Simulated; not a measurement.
# Au: the equilibrium cell

The equilibrium cell and energy of Au in the structure given, which may be a polymorph.

Program: an electronic-structure code. Level of theory: DFT PBE+D3(BJ), scalar-relativistic, plane waves, PAW. These are calculated values, not measurements.

**What was measured.**

“Mechanisms for carbon adsorption on Au(110)-(2*1): A work function analysis”, 2018, arxiv:1805.06931 quotes, for a bulk crystal of Au at 298 K: lattice constant a 4.078 Å.

The runs below are set against these values where they give the same quantity.

## Step 1: The structure to begin with

The structure is cubic, space group Fm-3m (No. 225). The conventional cell has a = 4.171 Å, b = 4.171 Å, c = 4.171 Å, α = 90.00°, β = 90.00°, γ = 90.00°. Around Au (site symmetry m-3m) lie 12 Au at 2.95 Å.

Structure file:

```
CELL_PARAMETERS angstrom
0.00000 2.08564 2.08564
2.08564 0.00000 2.08564
2.08564 2.08564 0.00000
ATOMIC_POSITIONS crystal
Au 0.00000 0.00000 0.00000
```

The structure comes from the Materials Project (structure only).

## Step 2: Probe: one point at the start

The input, input.yaml:

```yaml
crystal:
  lattice:
    - [0.0, 2.0856442657, 2.0856442657]
    - [2.0856442657, 0.0, 2.0856442657]
    - [2.0856442657, 2.0856442657, 0.0]
  atoms:
    - { symbol: Au, position: [0.0, 0.0, 0.0] }
basis:
  ecutwfc: 420
kpoints:
  mp_grid: { grid: [8, 8, 8] }
hamiltonian:
  xc: pbe
  dispersion: d3bj
scf:
  occupations: { method: gaussian, width: 0.1 }
output:
  forces: true
  stress: true
  eigenvalues: true
```

The log of the run:

```text
[... 30 lines left out ...]
SCF 1 converged in 6 iterations: F = -13149.918689 eV  dr2 = 1.62e-11
SCF converged after 6 iterations
Free energy (F): -13149.918689 eV
Harris-Foulkes:  -13149.918689 eV  (|F-HF|=1.82e-12)
Internal energy: -13149.915592 eV  (E = F + TS)
E sigma→0 (E₀):  -13149.917140 eV
Entropy (-TS):   -0.003097 eV (-3.097 meV/atom)
Fermi energy:    18.866314 eV
--- Per-component energies (eV) ---
  E_band       = -233.538322
  E_kinetic    = 604.054848
  E_local      = -1797.439772  (includes V_loc(G=0)·N_el)
  E_nonlocal   = 74.430854
  E_hartree    = 760.873570
  E_xc         = -227.583258
  E_vxc        = -274.647111  (∫ρ·V_xc dr)
  E_paw        = -9706.795123  (= ΣΔE_a)
  E_vpaw       = -361.685645  (= ΣTr[D̂ρ^β])
  E_aug_tail   = 0.001370  (compensation charges beyond the density's cutoff)
  E_ewald      = -2856.834291
  E_disp       = -0.623789  (pairwise vdW)
  E_smearing   = -0.003097  (= −TS)
  E_closure    = 0.000000  (closes the sum)
  Σ components = -13149.918689   (vs F -13149.918689, Δ=0.00e0)
--- Forces (eV/Å), atoms counted from 1 ---
  atom   1  Au    -0.00000000    -0.00000000    -0.00000000
  max |Σ_I F_I| component: 7.19e-33 eV/Å
--- Stress (GPa, compression-positive) ---
       -6.296299       0.000000      -0.000000
       -0.000000      -6.296299      -0.000000
       -0.000000       0.000000      -6.296299
  P = ⅓ Tr σ = -6.2963 GPa (-62.963 kbar)
--- Band table (eV; the first three rows and the last of 29) ---
  k-point 0: bands = ["-86.2541", "-37.6245", "-37.6245", "-37.6245", "9.7389", "14.6002", "14.6002", "14.6002", "15.9618", "15.9618", "33.5020", "37.1449", "37.1449", "37.1449"]
  k-point 1: bands = ["-86.2528", "-37.6496", "-37.6283", "-37.6283", "10.2429", "14.4671", "14.7496", "14.7496", "15.9118", "15.9118", "33.7666", "34.6858", "37.6526", "37.6526"]
  k-point 2: bands = ["-86.2498", "-37.7098", "-37.6376", "-37.6376", "11.4557", "14.4985", "14.8544", "14.8544", "16.1164", "16.1164", "29.7231", "34.4342", "38.1574", "38.1574"]
  k-point 28: bands = ["-86.2428", "-37.7386", "-37.7386", "-37.6913", "13.4714", "14.1935", "14.1935", "15.8417", "17.3324", "23.3627", "25.0651", "25.0651", "28.0105", "40.9849"]
```

Run time: 0.69 s. Hardware: 2 threads of an Arm CPU, shared host; peak memory 0.32 GiB.

The probe gives pressure -6.3 GPa, largest force 0.00 eV/Å, gap on this mesh none (metal). By this gap the next run takes a mesh of 18×18×18.

## Step 3: Relaxing cell and atoms

Edit input.yaml of step 2 so:

```diff
@@ -10,3 +10,3 @@
 kpoints:
-  mp_grid: { grid: [8, 8, 8] }
+  mp_grid: { grid: [18, 18, 18] }
 hamiltonian:
@@ -20 +20,6 @@
   eigenvalues: true
+relax:
+  adjacent_minimum: "off"
+  f_tol: 0.005
+  max_steps: 80
+  cell: { stress_tol: 0.05 }
```

The log of the run:

```text
Warning: RAYON_NUM_THREADS=2 ignored (pool sized by the plan → 2); use --threads N
Engine: dft, aarch64-unknown-linux-gnu
Pseudopotentials: kind: paw
Pseudopotential: Au, paw, valence charge 19, recommended cutoff 420 eV (normal), Au.paw
Functional definition: PBE
  parameter kappa = 0.804
  parameter beta = 0.06672455060314922
  exchange = pbe_x(kappa = kappa, mu = beta*pi^2/3)
  correlation = pbe_c(beta = beta)
Crystal: 1 atoms, lattice volume = 18.145 Å³
Basis set: ecut = 420 eV, 339 PW (Γ), exchange–correlation on 40×40×40 points (8 copies of the dense FFT grid, shifted against one another)
Bands: 14, of which v1, the nominal top of the filled ones, is band 10 counted from 1 (9 counted from 0)
Symmetry: 48 space group operations
Space group: Fm-3m (ITA 225), of the structure as read, at distance tolerance 2.6e-5 Å
k-points: 195 of 5832
Non-local potential: Au, projectors of the file, l = 0: 3, l = 1: 2, l = 2: 2, l = 3: 1
PAW form: soft (Blöchl's): semilocal exchange-correlation on the pseudo side does not see the compensation charge
PAW one-centre angular grid: Au, 590 points (default); XC on 64 Gauss nodes
Initial density: superposition of atomic densities (neutral atoms: chi_scale 0, normalization atom), corrected by the library's trained network
Initial wavefunctions: pseudopotential atomic-orbital guess
Functional: x = pbe(κ = 0.804, μ = 0.2195149727645171), c = pbe(β = 0.06672455060314922)
SCF iter   1: F=—  HF=-13149.952088 eV  |F-HF|=—  |Δ(HF+E_count)|=         —  Δρ=1.43e-3  dr2=5.62e-5  ethr=1.77e-3  ⟨swp⟩=4.7  Hψ=13746  notcnv=0
preconditioner: auto → none  [metal: Δε(μ)=0.047 eV  Ē_g=15.402 eV  σ=0.100 eV  W_gap=0.26  n_scr=8 (ndim 8)  ℏωp=28.9 eV  f_vac=0.000  D(μ)=0.25/eV (n_scr^D=0)  sad-step TF]
SCF iter   2: F=—  HF=-13149.952467 eV  |F-HF|=—  |Δ(HF+E_count)|=   3.79e-4  Δρ=8.04e-4  dr2=2.05e-5  ethr=2.96e-7  ⟨swp⟩=2.2  Hψ=6157  notcnv=0
SCF iter   3: F=—  HF=-13149.952549 eV  |F-HF|=—  |Δ(HF+E_count)|=   8.26e-5  Δρ=4.53e-5  dr2=2.13e-7  ethr=1.08e-7  ⟨swp⟩=2.0  Hψ=3738  notcnv=0
SCF iter   4: F=—  HF=-13149.952550 eV  |F-HF|=—  |Δ(HF+E_count)|=   7.14e-8  Δρ=2.88e-5  dr2=1.35e-7  ethr=1.12e-9  ⟨swp⟩=2.5  Hψ=4180  notcnv=0
iter 5 did not close the SCF: its close was put off for the readings that it lacked (scf_convergence_deferred on its scf_iter line)
SCF iter   5: F=-13149.952550 eV  HF=-13149.952550 eV  |F-HF|=4.58e-10  |Δ(HF+E_count)|=   4.51e-8  Δρ=5.49e-6  dr2=2.34e-9  ethr=7.12e-10  ⟨swp⟩=2.1  Hψ=3745  notcnv=0
SCF iter   6: F=-13149.952550 eV  HF=-13149.952550 eV  |F-HF|=9.09e-12  |Δ(HF+E_count)|=   1.09e-9  Δρ=6.90e-7  dr2=4.12e-11  ethr=1.23e-11  ⟨swp⟩=2.4  Hψ=8960  notcnv=0
SCF 1 converged in 6 iterations: F = -13149.952550 eV  dr2 = 4.12e-11
relax step   1: F+E_penalty+E_count = -13149.95254951 eV  Δ(F+E_penalty+E_count) = +0.000e0 eV  max|allowed force component| = 0.000e0 eV/Å  Δτ_max = 0.0000 Å  P = -7.018 GPa  Ω = 18.145 Å³  (6 SCF iters, dr2 threshold 1.00e-7 eV, accepted)
Crystal: 1 atoms, lattice volume = 15.808 Å³
Basis set: ecut = 420 eV, 331 PW (Γ), exchange–correlation on 40×40×40 points (8 copies of the dense FFT grid, shifted against one another)
Initial density: handed on by an earlier stage of this run
Initial wavefunctions: those handed on with the density
iter 1 solved again at ethr=5.78e-5 eV; its pass at ethr=3.10e-3 eV (dr2=1.10e-2 eV) is discarded
SCF iter   1: F=—  HF=-13149.899619 eV  |F-HF|=—  |Δ(HF+E_count)|=         —  Δρ=8.61e-3  dr2=1.10e-2  ethr=5.78e-5  ⟨swp⟩=1.0  Hψ=19067  notcnv=0
preconditioner: auto → none  [metal: Δε(μ)=0.067 eV  Ē_g=16.818 eV  σ=0.100 eV  W_gap=0.36  n_scr=8 (ndim 8)  ℏωp=31.0 eV  f_vac=0.000  D(μ)=0.31/eV (n_scr^D=0)]
SCF iter   2: F=—  HF=-13149.896745 eV  |F-HF|=—  |Δ(HF+E_count)|=   2.87e-3  Δρ=3.67e-3  dr2=7.70e-4  ethr=5.77e-5  ⟨swp⟩=2.0  Hψ=3636  notcnv=0
SCF iter   3: F=—  HF=-13149.896569 eV  |F-HF|=—  |Δ(HF+E_count)|=   1.76e-4  Δρ=1.48e-3  dr2=1.52e-4  ethr=4.05e-6  ⟨swp⟩=2.7  Hψ=4715  notcnv=0
SCF iter   4: F=—  HF=-13149.896555 eV  |F-HF|=—  |Δ(HF+E_count)|=   1.41e-5  Δρ=6.21e-4  dr2=2.54e-5  ethr=8.03e-7  ⟨swp⟩=1.0  Hψ=2730  notcnv=0
SCF iter   5: F=—  HF=-13149.896537 eV  |F-HF|=—  |Δ(HF+E_count)|=   1.81e-5  Δρ=1.24e-4  dr2=9.92e-7  ethr=1.33e-7  ⟨swp⟩=2.0  Hψ=2927  notcnv=0
SCF iter   6: F=-13149.896537 eV  HF=-13149.896537 eV  |F-HF|=5.00e-10  |Δ(HF+E_count)|=   1.09e-8  Δρ=1.39e-5  dr2=1.09e-8  ethr=5.26e-10  ⟨swp⟩=5.0  Hψ=12528  notcnv=0
the search or the solves at the SCF's close seem to have found levels that the self-consistency loop had missed (the run counts 1). By its estimate they hold under 1e-12 electrons; where the run keeps them, the occupations were computed again with them
SCF 2 converged in 6 iterations: F = -13149.896537 eV  dr2 = 1.09e-8
relax step   2: F+E_penalty+E_count = -13149.89653717 eV  Δ(F+E_penalty+E_count) = +5.601e-2 eV  max|allowed force component| = 0.000e0 eV/Å  Δτ_max = 0.0000 Å  P = +18.653 GPa  Ω = 15.808 Å³  energy of the carried Pulay correction = +8.157e-4 eV  (6 SCF iters, dr2 threshold 1.00e-7 eV, rejected (line search))
Crystal: 1 atoms, lattice volume = 17.440 Å³
iter 1 solved again at ethr=3.17e-5 eV; its pass at ethr=3.10e-3 eV (dr2=6.02e-3 eV) is discarded
SCF iter   1: F=—  HF=-13149.973847 eV  |F-HF|=—  |Δ(HF+E_count)|=         —  Δρ=6.01e-3  dr2=6.26e-3  ethr=3.17e-5  ⟨swp⟩=1.0  Hψ=19166  notcnv=0
preconditioner: auto → none  [metal: Δε(μ)=0.024 eV  Ē_g=15.844 eV  σ=0.100 eV  W_gap=0.14  n_scr=8 (ndim 8)  ℏωp=29.5 eV  f_vac=0.000  D(μ)=0.26/eV (n_scr^D=0)]
SCF iter   2: F=—  HF=-13149.972347 eV  |F-HF|=—  |Δ(HF+E_count)|=   1.50e-3  Δρ=2.80e-3  dr2=5.34e-4  ethr=3.17e-5  ⟨swp⟩=2.0  Hψ=3644  notcnv=0
SCF iter   3: F=—  HF=-13149.972227 eV  |F-HF|=—  |Δ(HF+E_count)|=   1.20e-4  Δρ=1.11e-3  dr2=1.06e-4  ethr=2.81e-6  ⟨swp⟩=3.0  Hψ=4775  notcnv=0
SCF iter   4: F=—  HF=-13149.972222 eV  |F-HF|=—  |Δ(HF+E_count)|=   4.69e-6  Δρ=4.85e-4  dr2=1.94e-5  ethr=5.59e-7  ⟨swp⟩=1.0  Hψ=2730  notcnv=0
SCF iter   5: F=—  HF=-13149.972223 eV  |F-HF|=—  |Δ(HF+E_count)|=   4.40e-7  Δρ=1.03e-4  dr2=8.41e-7  ethr=1.02e-7  ⟨swp⟩=1.9  Hψ=4172  notcnv=0
SCF iter   6: F=—  HF=-13149.972224 eV  |F-HF|=—  |Δ(HF+E_count)|=   1.09e-6  Δρ=1.13e-5  dr2=1.02e-8  ethr=4.43e-9  ⟨swp⟩=2.1  Hψ=4501  notcnv=0
SCF iter   7: F=—  HF=-13149.972224 eV  |F-HF|=—  |Δ(HF+E_count)|=  2.51e-10  Δρ=6.25e-7  dr2=4.15e-11  ethr=5.38e-11  ⟨swp⟩=2.0  Hψ=4594  notcnv=0
SCF iter   8: F=-13149.972224 eV  HF=-13149.972224 eV  |F-HF|=7.28e-12  |Δ(HF+E_count)|=  3.64e-12  Δρ=2.17e-8  dr2=7.79e-14  ethr=1.00e-12  ⟨swp⟩=5.0  Hψ=9888  notcnv=0
SCF 3 converged in 8 iterations: F = -13149.972224 eV  dr2 = 7.79e-14
relax step   3: F+E_penalty+E_count = -13149.97222377 eV  Δ(F+E_penalty+E_count) = -1.967e-2 eV  max|allowed force component| = 0.000e0 eV/Å  Δτ_max = 0.0000 Å  P = -1.564 GPa  Ω = 17.440 Å³  energy of the carried Pulay correction = +2.347e-4 eV  (8 SCF iters, accepted)
Crystal: 1 atoms, lattice volume = 17.248 Å³
iter 1 solved again at ethr=3.01e-7 eV; its pass at ethr=3.10e-3 eV (dr2=5.72e-5 eV) is discarded
SCF iter   1: F=—  HF=-13149.973140 eV  |F-HF|=—  |Δ(HF+E_count)|=         —  Δρ=7.05e-4  dr2=8.84e-5  ethr=3.01e-7  ⟨swp⟩=2.0  Hψ=18251  notcnv=0
preconditioner: auto → none  [metal: Δε(μ)=0.007 eV  Ē_g=15.916 eV  σ=0.100 eV  W_gap=0.04  n_scr=8 (ndim 8)  ℏωp=29.7 eV  f_vac=0.000  D(μ)=0.27/eV (n_scr^D=0)]
SCF iter   2: F=—  HF=-13149.973117 eV  |F-HF|=—  |Δ(HF+E_count)|=   2.25e-5  Δρ=3.17e-4  dr2=7.01e-6  ethr=3.01e-7  ⟨swp⟩=2.0  Hψ=3759  notcnv=0
SCF iter   3: F=—  HF=-13149.973116 eV  |F-HF|=—  |Δ(HF+E_count)|=   1.80e-6  Δρ=1.27e-4  dr2=1.31e-6  ethr=3.69e-8  ⟨swp⟩=2.8  Hψ=4621  notcnv=0
SCF iter   4: F=—  HF=-13149.973116 eV  |F-HF|=—  |Δ(HF+E_count)|=   6.44e-8  Δρ=3.90e-5  dr2=1.15e-7  ethr=6.91e-9  ⟨swp⟩=1.0  Hψ=2730  notcnv=0
SCF iter   5: F=-13149.973116 eV  HF=-13149.973116 eV  |F-HF|=1.20e-10  |Δ(HF+E_count)|=   3.95e-9  Δρ=5.75e-6  dr2=2.22e-9  ethr=5.26e-10  ⟨swp⟩=3.0  Hψ=7286  notcnv=0
SCF 4 converged in 5 iterations: F = -13149.973116 eV  dr2 = 2.22e-9
relax step   4: F+E_penalty+E_count = -13149.97311557 eV  Δ(F+E_penalty+E_count) = -8.918e-4 eV  max|allowed force component| = 0.000e0 eV/Å  Δτ_max = 0.0000 Å  P = +0.207 GPa  Ω = 17.248 Å³  energy of the carried Pulay correction = +3.002e-4 eV  (5 SCF iters, dr2 threshold 1.00e-7 eV, accepted)
Crystal: 1 atoms, lattice volume = 17.270 Å³
iter 1 solved again at ethr=3.21e-9 eV; its pass at ethr=3.10e-3 eV (dr2=6.10e-7 eV) is discarded
SCF iter   1: F=—  HF=-13149.973123 eV  |F-HF|=—  |Δ(HF+E_count)|=         —  Δρ=7.71e-5  dr2=1.08e-6  ethr=3.21e-9  ⟨swp⟩=2.1  Hψ=17783  notcnv=0
preconditioner: auto → none  [metal: Δε(μ)=0.009 eV  Ē_g=15.908 eV  σ=0.100 eV  W_gap=0.05  n_scr=8 (ndim 8)  ℏωp=29.6 eV  f_vac=0.000  D(μ)=0.27/eV (n_scr^D=0)]
SCF iter   2: F=-13149.973122 eV  HF=-13149.973122 eV  |F-HF|=5.25e-8  |Δ(HF+E_count)|=   6.53e-7  Δρ=3.37e-5  dr2=8.18e-8  ethr=5.26e-10  ⟨swp⟩=2.9  Hψ=10018  notcnv=0
SCF 5 converged in 2 iterations: F = -13149.973122 eV  dr2 = 8.18e-8
relax step   5: F+E_penalty+E_count = -13149.97312214 eV  Δ(F+E_penalty+E_count) = -6.570e-6 eV  max|allowed force component| = 0.000e0 eV/Å  Δτ_max = 0.0000 Å  P = +0.000 GPa  Ω = 17.270 Å³  energy of the carried Pulay correction = +2.928e-4 eV  (2 SCF iters, dr2 threshold 1.00e-7 eV, accepted)
Initial wavefunctions: pseudopotential atomic-orbital guess (no wavefunctions were taken with the density)
iter 1 solved again at ethr=3.39e-9 eV; its pass at ethr=3.10e-3 eV (dr2=6.44e-7 eV) is discarded
SCF iter   1: F=—  HF=-13149.972805 eV  |F-HF|=—  |Δ(HF+E_count)|=         —  Δρ=1.23e-4  dr2=3.55e-7  ethr=3.39e-9  ⟨swp⟩=3.6  Hψ=22176  notcnv=0
SCF iter   2: F=—  HF=-13149.972805 eV  |F-HF|=—  |Δ(HF+E_count)|=   6.56e-8  Δρ=5.98e-5  dr2=8.19e-8  ethr=1.87e-9  ⟨swp⟩=2.0  Hψ=4567  notcnv=0
SCF iter   3: F=—  HF=-13149.972805 eV  |F-HF|=—  |Δ(HF+E_count)|=   1.30e-7  Δρ=6.29e-6  dr2=6.13e-9  ethr=4.31e-10  ⟨swp⟩=2.5  Hψ=4268  notcnv=0
SCF iter   4: F=—  HF=-13149.972805 eV  |F-HF|=—  |Δ(HF+E_count)|=   1.01e-9  Δρ=2.30e-6  dr2=2.36e-10  ethr=3.23e-11  ⟨swp⟩=2.3  Hψ=4042  notcnv=0
SCF iter   5: F=-13149.972805 eV  HF=-13149.972805 eV  |F-HF|=0.00e0  |Δ(HF+E_count)|=  1.89e-10  Δρ=1.98e-7  dr2=1.79e-12  ethr=1.00e-12  ⟨swp⟩=3.5  Hψ=11509  notcnv=0
SCF 6 converged in 5 iterations: F = -13149.972805 eV  dr2 = 1.79e-12
relax step   6: F+E_penalty+E_count = -13149.97280501 eV  Δ(F+E_penalty+E_count) = +3.171e-4 eV  max|allowed force component| = 0.000e0 eV/Å  Δτ_max = 0.0000 Å  P = +0.006 GPa  Ω = 17.270 Å³  stress off target by 6.38e-3 GPa  SCF on the basis re-selected at this cell (its energy is not comparable with the rows above)  (5 SCF iters)
basis re-selected at this cell: Δ(F+E_penalty+E_count) = +3.171e-4 eV, ΔP = +0.006 GPa vs the last step (what re-selecting the basis moved, of the pressure what is left beyond the Pulay correction that the steps carried, after the strain that the cell walked since its last selection, with what the two solves' SCF thresholds leave and, on support functions, any second-order correction that the steps lacked; it is no measure of the basis error at this ecutwfc). This SCF's stress stands 6.38e-3 GPa from its target on what of the cell is left free (relax.cell.stress_tol is 5.00e-2 GPa) and its largest allowed force component is 0.00e0 eV/Å (relax.f_tol is 5.00e-3 eV/Å): within both
SCF converged after 5 iterations
Free energy (F): -13149.972805 eV
Harris-Foulkes:  -13149.972805 eV  (|F-HF|=0.00e0)
Internal energy: -13149.971460 eV  (E = F + TS)
E sigma→0 (E₀):  -13149.972132 eV
Entropy (-TS):   -0.001345 eV (-1.345 meV/atom)
Fermi energy:    20.257664 eV
--- Per-component energies (eV) ---
  E_band       = -212.496879
  E_kinetic    = 604.926098
  E_local      = -1724.008708  (includes V_loc(G=0)·N_el)
  E_nonlocal   = 74.284861
  E_hartree    = 734.592270
  E_xc         = -228.085205
  E_vxc        = -275.346606  (∫ρ·V_xc dr)
  E_paw        = -9706.733561  (= ΣΔE_a)
  E_vpaw       = -361.538543  (= ΣTr[D̂ρ^β])
  E_aug_tail   = 0.001469  (compensation charges beyond the density's cutoff)
  E_ewald      = -2904.292129
  E_disp       = -0.656555  (pairwise vdW)
  E_smearing   = -0.001345  (= −TS)
  E_closure    = 0.000000  (closes the sum)
  Σ components = -13149.972805   (vs F -13149.972805, Δ=0.00e0)
--- Forces (eV/Å), atoms counted from 1 ---
  atom   1  Au    -0.00000000     0.00000000    -0.00000000
  max |Σ_I F_I| component: 1.34e-32 eV/Å
--- Stress (GPa, compression-positive) ---
        0.006376      -0.000000      -0.000000
       -0.000000       0.006376      -0.000000
       -0.000000      -0.000000       0.006376
  P = ⅓ Tr σ = 0.0064 GPa (0.064 kbar)
--- Band table (eV; the first three rows and the last of 195) ---
  k-point 0: bands = ["-85.1173", "-36.4733", "-36.4733", "-36.4733", "10.5504", "15.6594", "15.6594", "15.6594", "17.1448", "17.1448", "34.7680", "38.6910", "38.6910", "38.6910"]
  k-point 1: bands = ["-85.1169", "-36.4796", "-36.4742", "-36.4742", "10.6574", "15.6246", "15.6962", "15.6962", "17.1280", "17.1280", "34.8919", "37.9845", "38.8155", "38.8155"]
  k-point 2: bands = ["-85.1160", "-36.4978", "-36.4770", "-36.4770", "10.9698", "15.5365", "15.7924", "15.7924", "17.0940", "17.0940", "35.1661", "36.5248", "39.1669", "39.1669"]
  k-point 194: bands = ["-85.1026", "-36.6228", "-36.6024", "-36.5546", "14.3656", "14.8807", "15.5616", "17.0556", "18.6412", "24.9679", "25.8495", "27.2071", "29.6363", "42.0710"]
--- Relaxed structure (5 steps of the walk, 4 accepted, 1 SCFs on fresh bases) ---
  F+E_penalty+E_count = -13149.97280501 eV   max|allowed force component| = 0.000e0 eV/Å   (the final SCF, on the basis selected at the relaxed cell)
  cell:  # Å, volume = 17.2697 Å³
    - [-1.2738430092164236e-34, 2.0515636138964912, 2.0515636138964912]
    - [2.0515636138964912, 2.4203017166179315e-34, 2.0515636138964912]
    - [2.0515636138964912, 2.0515636138964912, 8.916901057567283e-35]
  atoms:
    - { symbol: Au, position: [0.0, 0.0, 0.0] }
```

It took 9.3 s on 2 threads of an Arm CPU, shared host; peak memory 0.39 GiB.

Relaxation path:

```csv
step,E - E(step 1) (eV/cell),largest force component (eV/Å),pressure (GPa),volume (Å³)
1,0.0000,0.0000,-7.02,18.14
2,0.0560,0.0000,18.65,15.81
3,-0.0197,0.0000,-1.56,17.44
4,-0.0206,0.0000,0.21,17.25
5,-0.0206,0.0000,0.00,17.27
6,-0.0203,0.0000,0.01,17.27
```

Step 1 is the start. Step 6 repeats the geometry before it on a plane-wave basis chosen anew for that cell, so its energy need not be comparable with the rows above. The walk judges its steps with a correction for the finite basis (Pulay term) that this column leaves out, so accepted steps can climb here and lower ones be refused.

Lengths and angles in the start's conventional setting:

|  | before | after | change |
| --- | --- | --- | --- |
| a (Å) | 4.171 | 4.103 | -1.6 % |
| b (Å) | 4.171 | 4.103 | -1.6 % |
| c (Å) | 4.171 | 4.103 | -1.6 % |
| volume (Å³/atom) | 18.14 | 17.27 | -4.8 % |
| shortest distance (Å) | 2.950 | 2.901 | -1.6 % |
| space group (0.01 Å) | Fm-3m | Fm-3m | same |

Forces and stress were held to the start's 48 operations: a distortion of lower symmetry was not tested.

## Step 4: What came out

| quantity | value |
| --- | --- |
| relaxed cell (conventional) | a = 4.103 Å, b = 4.103 Å, c = 4.103 Å, α = 90.00°, β = 90.00°, γ = 90.00° |
| space group (0.01 Å) | Fm-3m (No. 225) |
| volume | 17.27 Å³/atom |
| energy, smearing taken to zero | -13149.9721 eV/atom |
| gap on the mesh | none (metal) |
| remaining pressure | 0.01 GPa |

**Reading.** The cell shrank by 4.8 % in volume on relaxing. Measured lattice constant a of Au: 4.078 Å (298 K; quoted in “Mechanisms for carbon adsorption on Au(110)-(2*1): A work function analysis”, 2018, arxiv:1805.06931). This calculation gives 4.103 Å (+0.6 %). That is the cell relaxed with PBE+D3(BJ), without thermal expansion or zero-point motion. The mesh shows no gap. Spin-orbit coupling is left out for Au.
